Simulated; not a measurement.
# GeH2 (singlet): correlated methods under varied settings at distance Ge1–H3 = 2.917 Å

Aim: run GeH2 (singlet) at one geometry under a spread of methods and options, and see what each costs and gives.

Program: an electronic-structure code, Gaussian basis. Level of theory: the settings change from run to run. These are calculated values, not measurements.

17 further runs of the same task are left out: 1 for a mislabelled method, 13 that didn't finish, 3 set aside as unsound or not needed.

### Step 1. What is computed

The geometry derives from a PBE0/def2-TZVP stationary point (not a proven minimum). One bond is set to the value named and the two fragments are kept rigid. No spin-orbit coupling is included. The filled d shell of Ge may be among the frozen orbitals whatever the setting's name suggests; the logs give the count.

3 atoms, charge 0, spin multiplicity 1.

Atoms are counted from 1 here; the program's logs count them from 0.

Bond lengths: Ge1–H2 1.594 Å.

### Step 2. CASSCF(2,2)/cc-pVDZ

The input, in.yaml:

```yaml
crystal:
  periodic: [false, false, false]
  atoms:
    - {symbol: Ge, position_ang: [0.000000, -0.042824, -0.012700]}
    - {symbol: H, position_ang: [0.000000, 1.078026, -1.146188]}
    - {symbol: H, position_ang: [0.000000, 2.008200, 2.061472]}
basis:
  gaussian: {orbitals: cc-pVDZ}
correlation: {active_space: {window: {electrons: 2, orbitals: 2}}}
```

The run is started by

```sh
> dft run in.yaml --threads 1 --pin off --events-out ev --progress --plain --max-ram 2393MiB
```

Output:

```text
Functional definition: HF
  name "HF"
  cite "Fock, Z. Phys. 61, 126 (1930) doi:10.1007/BF01340294"
  parent pbe
  exchange = exact_x
  correlation = 0
417 factors; integrals over basis functions are off by at most 8.9e-4 eV
mean field evaluation 1: about -56498.4297 eV, gradient 1.2e1 eV
mean field evaluation 2: about -56498.4302 eV, gradient 1.2e1 eV
mean field evaluation 4: about -56499.5991 eV, gradient 1.0e0 eV
mean field evaluation 8: about -56499.6098 eV, gradient 1.3e-3 eV
mean field evaluation 16: about -56493.6486 eV, gradient 6.2e-2 eV
mean field evaluation 32: about -56498.5395 eV, gradient 7.6e0 eV
mean field -56499.60978006 eV, -2076.3223626063 hartree, gradient 3.5e-6 eV, S^2 0.000000; 3 other end points of the search recorded, 0 dependent functions left out
reference -56499.60978006 eV, -2076.3223626063 hartree; 17, 17 occupied and 20, 20 virtual orbitals, 417 factors
state -56501.13988891 eV, -2076.3785930693 hartree
Total energy: -56501.13988891 eV, -2076.3785930693 hartree
```

Wall time 0.96 s (1 thread of Intel Xeon Platinum 8488C, shared host).

From the report: 4 determinants; active occupations 1.65, 0.35.

### Step 3. MRCISD+Q(relaxed)(4,8)/cc-pVDZ

Edit in.yaml of step 2 so:

```diff
@@ -8,2 +8,3 @@
   gaussian: {orbitals: cc-pVDZ}
-correlation: {active_space: {window: {electrons: 2, orbitals: 2}}}
+hamiltonian: {pseudopotentials: {relativity: scalar}}
+correlation: {method: fic_mrcisd_q_relaxed, electrons: outside_noble_gas, active_space: {window: {electrons: 4, orbitals: 8}}}
```

Same command.

Output, cut to the lines that bear on the results:

```text
Functional definition: HF
  name "HF"
  cite "Fock, Z. Phys. 61, 126 (1930) doi:10.1007/BF01340294"
  parent pbe
[...]
417 factors; integrals over basis functions are off by at most 8.9e-4 eV
[...]
mean field -56965.36269776 eV, -2093.4384666330 hartree, gradient 2.2e-6 eV, S^2 0.000000; 3 other end points of the search recorded, 0 dependent functions left out; unrestricted orbitals would lower it
reference -56965.36269776 eV, -2093.4384666330 hartree; 17, 17 occupied and 20, 20 virtual orbitals, 417 factors
state -56967.96332326 eV, -2093.5340378574 hartree
contracted CI cycle   1: correlation -0.00000000 eV, -0.0000000000 hartree, residual 8.12e0 eV
contracted CI cycle   2: correlation -1.25075321 eV, -0.0459643326 hartree, residual 1.61e0 eV
contracted CI cycle   3: correlation -1.31571203 eV, -0.0483515251 hartree, residual 6.90e-1 eV
contracted CI cycle   4: correlation -1.32734735 eV, -0.0487791154 hartree, residual 3.70e-1 eV
contracted CI cycle   5: correlation -1.33099726 eV, -0.0489132470 hartree, residual 1.63e-1 eV
contracted CI cycle   6: correlation -1.33164378 eV, -0.0489370064 hartree, residual 6.99e-2 eV
contracted CI cycle   7: correlation -1.33176506 eV, -0.0489414634 hartree, residual 2.69e-2 eV
contracted CI cycle   8: correlation -1.33178345 eV, -0.0489421390 hartree, residual 1.19e-2 eV
contracted CI cycle   9: correlation -1.33178732 eV, -0.0489422813 hartree, residual 5.51e-3 eV
contracted CI cycle  10: correlation -1.33178818 eV, -0.0489423128 hartree, residual 2.84e-3 eV
contracted CI cycle  11: correlation -1.33178841 eV, -0.0489423213 hartree, residual 1.25e-3 eV
contracted CI cycle  12: correlation -1.33178845 eV, -0.0489423229 hartree, residual 5.97e-4 eV
state -56967.96332326 eV, -2093.5340378574 hartree; corrected -56969.34167885 eV, -2093.5846914911 hartree
Total energy: -56969.34167885 eV, -2093.5846914911 hartree
Relativity: scalar
```

It took 4 s on 1 thread of Intel Xeon Platinum 8488C, shared host.

From the report: 400 determinants; active occupations 1.93, 1.62, 0.37, 0.05, 0.01, 0.01, 0.01, 0.01.

### Step 4. CCSDT(Q)/B on RHF/cc-pVDZ

The input, in.yaml:

```yaml
crystal:
  periodic: [false, false, false]
  atoms:
    - {symbol: Ge, position_ang: [0.000000, -0.042824, -0.012700]}
    - {symbol: H, position_ang: [0.000000, 1.078026, -1.146188]}
    - {symbol: H, position_ang: [0.000000, 2.008200, 2.061472]}
basis:
  gaussian: {orbitals: cc-pVDZ, fitting: {mean_field: def2-universal-jkfit}, point_charges: [{charge: -0.50, position_ang: [3.749, 0.238, -0.602]}]}
magnetization: {spin_polarized: false}
correlation: {method: ccsdt_q_b, electrons: outside_noble_gas}
accuracy: high
scf: {omitted_lower_state_checks: [cluster_reference]}
```

The command is unchanged.

Output, cut to the lines that bear on the results:

```text
Functional definition: HF
  name "HF"
  cite "Fock, Z. Phys. 61, 126 (1930) doi:10.1007/BF01340294"
  parent pbe
[...]
302 factors; integrals over basis functions are off by at most 6.6e-1 eV
[...]
mean field -56499.89707309 eV, -2076.3329204303 hartree, gradient 3.6e-8 eV, S^2 0.000000; 0 other end points of the search recorded, 0 dependent functions left out; unrestricted orbitals would lower it
14 core orbitals not correlated: weight in the atoms' cores, before any rotation towards them, 1.000 or more for the frozen orbitals, at most 0.000 for the correlated occupied ones
reference -56499.89707309 eV, -2076.3329204303 hartree; 3, 3 occupied and 20, 20 virtual orbitals, 302 factors
second order -2.48891968 eV of doubles, -0.00000000 eV of singles
cycle   1  -3.08599869 eV  change   -6.0e-1 eV  update   1.3e-1
[...]
cycle  32  -3.85208964 eV  change   3.3e-10 eV  update  2.3e-10
perturbative correction -0.00396264 eV, -0.0001456244 hartree
Total energy: -56503.75312537 eV, -2076.4746277378 hartree
Checks for a lower state left out: cluster_reference
```

It took 1.3 s on 1 thread of Intel Xeon Platinum 8488C, shared host.

From the report: correlation -3.8561 eV; T1 0.064; largest double amplitude 0.42.

### Step 5. CASSCF(4,2)/aug-cc-pVDZ

The input, in.yaml:

```yaml
crystal:
  periodic: [false, false, false]
  atoms:
    - {symbol: Ge, position_ang: [0.000000, -0.042824, -0.012700]}
    - {symbol: H, position_ang: [0.000000, 1.078026, -1.146188]}
    - {symbol: H, position_ang: [0.000000, 2.008200, 2.061472]}
basis:
  gaussian: {orbitals: aug-cc-pVDZ}
correlation: {active_space: {window: {electrons: 4, orbitals: 2}}}
output: {forces: true}
```

Launched as before.

Output, cut to the lines that bear on the results:

```text
Functional definition: HF
  name "HF"
  cite "Fock, Z. Phys. 61, 126 (1930) doi:10.1007/BF01340294"
  parent pbe
[...]
576 factors; integrals over basis functions are off by at most 7.8e-4 eV
[...]
mean field -56499.74094410 eV, -2076.3271827959 hartree, gradient 2.8e-6 eV, S^2 0.000000; 0 other end points of the search recorded, 0 dependent functions left out
reference -56499.74094410 eV, -2076.3271827959 hartree; 17, 17 occupied and 37, 37 virtual orbitals, 576 factors
state -56499.74094410 eV, -2076.3271827959 hartree
[...]
Total energy: -56499.74094410 eV, -2076.3271827959 hartree
Atom 0 at     0.000000    -0.042824    -0.012700 Å, force     0.000000     1.644892     1.420258 eV/Å
Atom 1 at     0.000000     1.078026    -1.146188 Å, force    -0.000000    -0.103804     0.178287 eV/Å
Atom 2 at     0.000000     2.008200     2.061472 Å, force    -0.000000    -1.541088    -1.598545 eV/Å
Dipole moment:     0.000000    -0.676474    -0.745539 e Å
```

Run time: 4.6 s. Hardware: 1 thread of Intel Xeon Platinum 8488C, shared host.

From the report: 1 determinant; active occupations 2.00, 2.00. With so small a space the active step adds no correlation: the energy is the mean field's.

### Step 6. CCSD on UHF/def2-mTZVP

Edit in.yaml of step 5 so:

```diff
@@ -7,4 +7,4 @@
 basis:
-  gaussian: {orbitals: aug-cc-pVDZ}
-correlation: {active_space: {window: {electrons: 4, orbitals: 2}}}
-output: {forces: true}
+  gaussian: {orbitals: def2-mTZVP}
+magnetization: {spin_polarized: true, initial_magnetization: 0}
+correlation: {method: ccsd, electrons: outside_noble_gas}
```

Same command.

Output, cut to the lines that bear on the results:

```text
Functional definition: HF
  name "HF"
  cite "Fock, Z. Phys. 61, 126 (1930) doi:10.1007/BF01340294"
  parent pbe
[...]
412 factors; integrals over basis functions are off by at most 5.3e-4 eV
[...]
mean field -56501.56737883 eV, -2076.3943030340 hartree, gradient 1.8e-6 eV, S^2 0.870603; 19 other end points of the search recorded, 0 dependent functions left out
determinant -56501.56737883 eV, -2076.3943030340 hartree, with singles and doubles -56503.79990416 eV, -2076.4763468268 hartree
determinant -56501.41667014 eV, -2076.3887645920 hartree, with singles and doubles -56503.48403970 eV, -2076.4647390220 hartree
determinant -56499.24517486 eV, -2076.3089636121 hartree, with singles and doubles -56501.28801107 eV, -2076.3840364584 hartree
determinant -56499.22016399 eV, -2076.3080444796 hartree, with singles and doubles -56501.38276873 eV, -2076.3875187382 hartree
[...]
determinant -56501.56737883 eV, -2076.3943030340 hartree, with singles and doubles -56503.87038148 eV, -2076.4789368205 hartree
determinant -56501.41667014 eV, -2076.3887645920 hartree, with singles and doubles -56503.47466497 eV, -2076.4643945068 hartree
determinant -56500.40332786 eV, -2076.3515249499 hartree, with singles and doubles -56503.92742243 eV, -2076.4810330366 hartree
14 core orbitals not correlated: weight in the atoms' cores, before any rotation towards them, 1.000 or more for the frozen orbitals, at most 0.000 for the correlated occupied ones
reference -56501.56737883 eV, -2076.3943030340 hartree; 3, 3 occupied and 25, 25 virtual orbitals, 412 factors
second order -1.55350088 eV of doubles, -0.00000000 eV of singles
cycle   1  -2.30300272 eV  change   -6.3e-8 eV  update   3.2e-6
WARN: the results are in doubt because among natural orbitals full CI differs from the method by -0.111 eV
Total energy: -56503.87038154 eV, -2076.4789368228 hartree
In doubt: among natural orbitals full CI differs from the method by -0.111 eV
```

Run time: 5.5 s. Hardware: 1 thread of Intel Xeon Platinum 8488C, shared host.

From the report: ⟨S²⟩ of the determinant 0.871 (pure singlet: 0.00); correlation -2.3030 eV; T1 0.073; largest double amplitude 0.32. The determinant is far from a pure spin state, so its energy mixes those of several spin states (harmless only where they are near-degenerate, as at dissociation). The program marks this result as in doubt; its last lines say why.

### Step 7. CCSDT(Q)/B/6-31G*

The input, in.yaml:

```yaml
crystal:
  periodic: [false, false, false]
  atoms:
    - {symbol: Ge, position_ang: [0.000000, -0.042824, -0.012700]}
    - {symbol: H, position_ang: [0.000000, 1.078026, -1.146188]}
    - {symbol: H, position_ang: [0.000000, 2.008200, 2.061472]}
basis:
  gaussian: {orbitals: "6-31G*", fitting: {mean_field: def2-universal-jkfit}}
magnetization: {spin_polarized: false}
hamiltonian: {xc: {name: PBE}}
correlation: {method: ccsdt_q_b, electrons: outside_noble_gas}
accuracy: high
output: {forces: true}
```

Same command.

Output, cut to the lines that bear on the results:

```text
Functional definition: PBE
  name "PBE"
  cite "Perdew, Burke & Ernzerhof, Phys. Rev. Lett. 77, 3865 (1996) doi:10.1103/PhysRevLett.77.3865"
  parent pbe
[...]
302 factors; integrals over basis functions are off by at most 1.8e-1 eV
[...]
mean field -56530.30369138 eV, -2077.4503430423 hartree, gradient 1.5e-8 eV, S^2 0.000000; 0 other end points of the search recorded, 0 dependent functions left out; unrestricted orbitals would lower it
[...]
unrestricted determinant -56493.80838482 eV, -2076.1091652634 hartree, S^2 0.8741
14 core orbitals not correlated: weight in the atoms' cores, before any rotation towards them, 0.999 or more for the frozen orbitals, at most 0.000 for the correlated occupied ones
reference -56491.79933362 eV, -2076.0353339936 hartree; 3, 3 occupied and 22, 22 virtual orbitals, 302 factors
second order -2.62269159 eV of doubles, -0.31076363 eV of singles
cycle   1  -3.21414105 eV  change   -6.5e-1 eV  update   1.2e-1
[...]
cycle  31  -4.10576463 eV  change  -1.2e-10 eV  update  6.5e-11
perturbative correction -0.00497874 eV, -0.0001829652 hartree
WARN: these amplitudes may be one of several solutions (largest doubles amplitude 0.45, level shift 2.14 eV)
[...]
Total energy: -56495.91007699 eV, -2076.1864010261 hartree
Atom 0 at     0.000000    -0.042824    -0.012700 Å, force    -0.000000     0.415675     1.027864 eV/Å
Atom 1 at     0.000000     1.078026    -1.146188 Å, force     0.000000     0.310013    -0.270462 eV/Å
Atom 2 at     0.000000     2.008200     2.061472 Å, force     0.000000    -0.725688    -0.757402 eV/Å
Dipole moment:     0.000000    -0.120129    -0.207856 e Å
```

Run time: 7 s. Hardware: 1 thread of Intel Xeon Platinum 8488C, shared host.

From the report: correlation -4.1107 eV; T1 0.027; largest double amplitude 0.45. The orbitals are Kohn-Sham ones, so correlation energy and T1 don't compare with those on Hartree-Fock orbitals. The report flags that the cluster equations may have other roots.

### Step 8. All runs side by side

Where basis and cores are those of an earlier FCI/cc-pVDZ run (-56503.5591 eV), and the state is the same kind, the miss against it is given. † marks a result that the program doubts.

| level | correlated | functions | energy (eV) | from FCI (meV) | time |
| --- | --- | --- | --- | --- | --- |
| CASSCF(2,2)/cc-pVDZ |  | 37 | -56501.1399 | 2419.2 | 0.96 s |
| MRCISD+Q(relaxed)(4,8)/cc-pVDZ (relativity set) | outside noble gas | 37 | -56969.3417 |  | 4 s |
| CCSDT(Q)/B on RHF/cc-pVDZ (beside a point charge) | outside noble gas | 37 | -56503.7531 |  | 1.3 s |
| CASSCF(4,2)/aug-cc-pVDZ |  | 54 | -56499.7409 |  | 4.6 s |
| CCSD on UHF/def2-mTZVP † | outside noble gas | 42 | -56503.8704 |  | 5.5 s |
| CCSDT(Q)/B/6-31G* (on PBE orbitals) † | outside noble gas | 39 | -56495.9101 |  | 7 s |

### Step 9. Results

| quantity | value |
| --- | --- |
| runs | 6 |
| quickest | CASSCF(2,2)/cc-pVDZ, 0.96 s |
| slowest | CCSDT(Q)/B/6-31G* (on PBE orbitals) †, 7 s |

What this shows: Total energies in different bases, with other cores or another treatment of relativity can't be set against each other. CCSDT(Q)/B/6-31G* (on PBE orbitals) † took 7 times as long as CASSCF(2,2)/cc-pVDZ; the jobs differ in more than the method. Hartree-Fock, CASSCF and CASCI lack dynamic correlation by design.
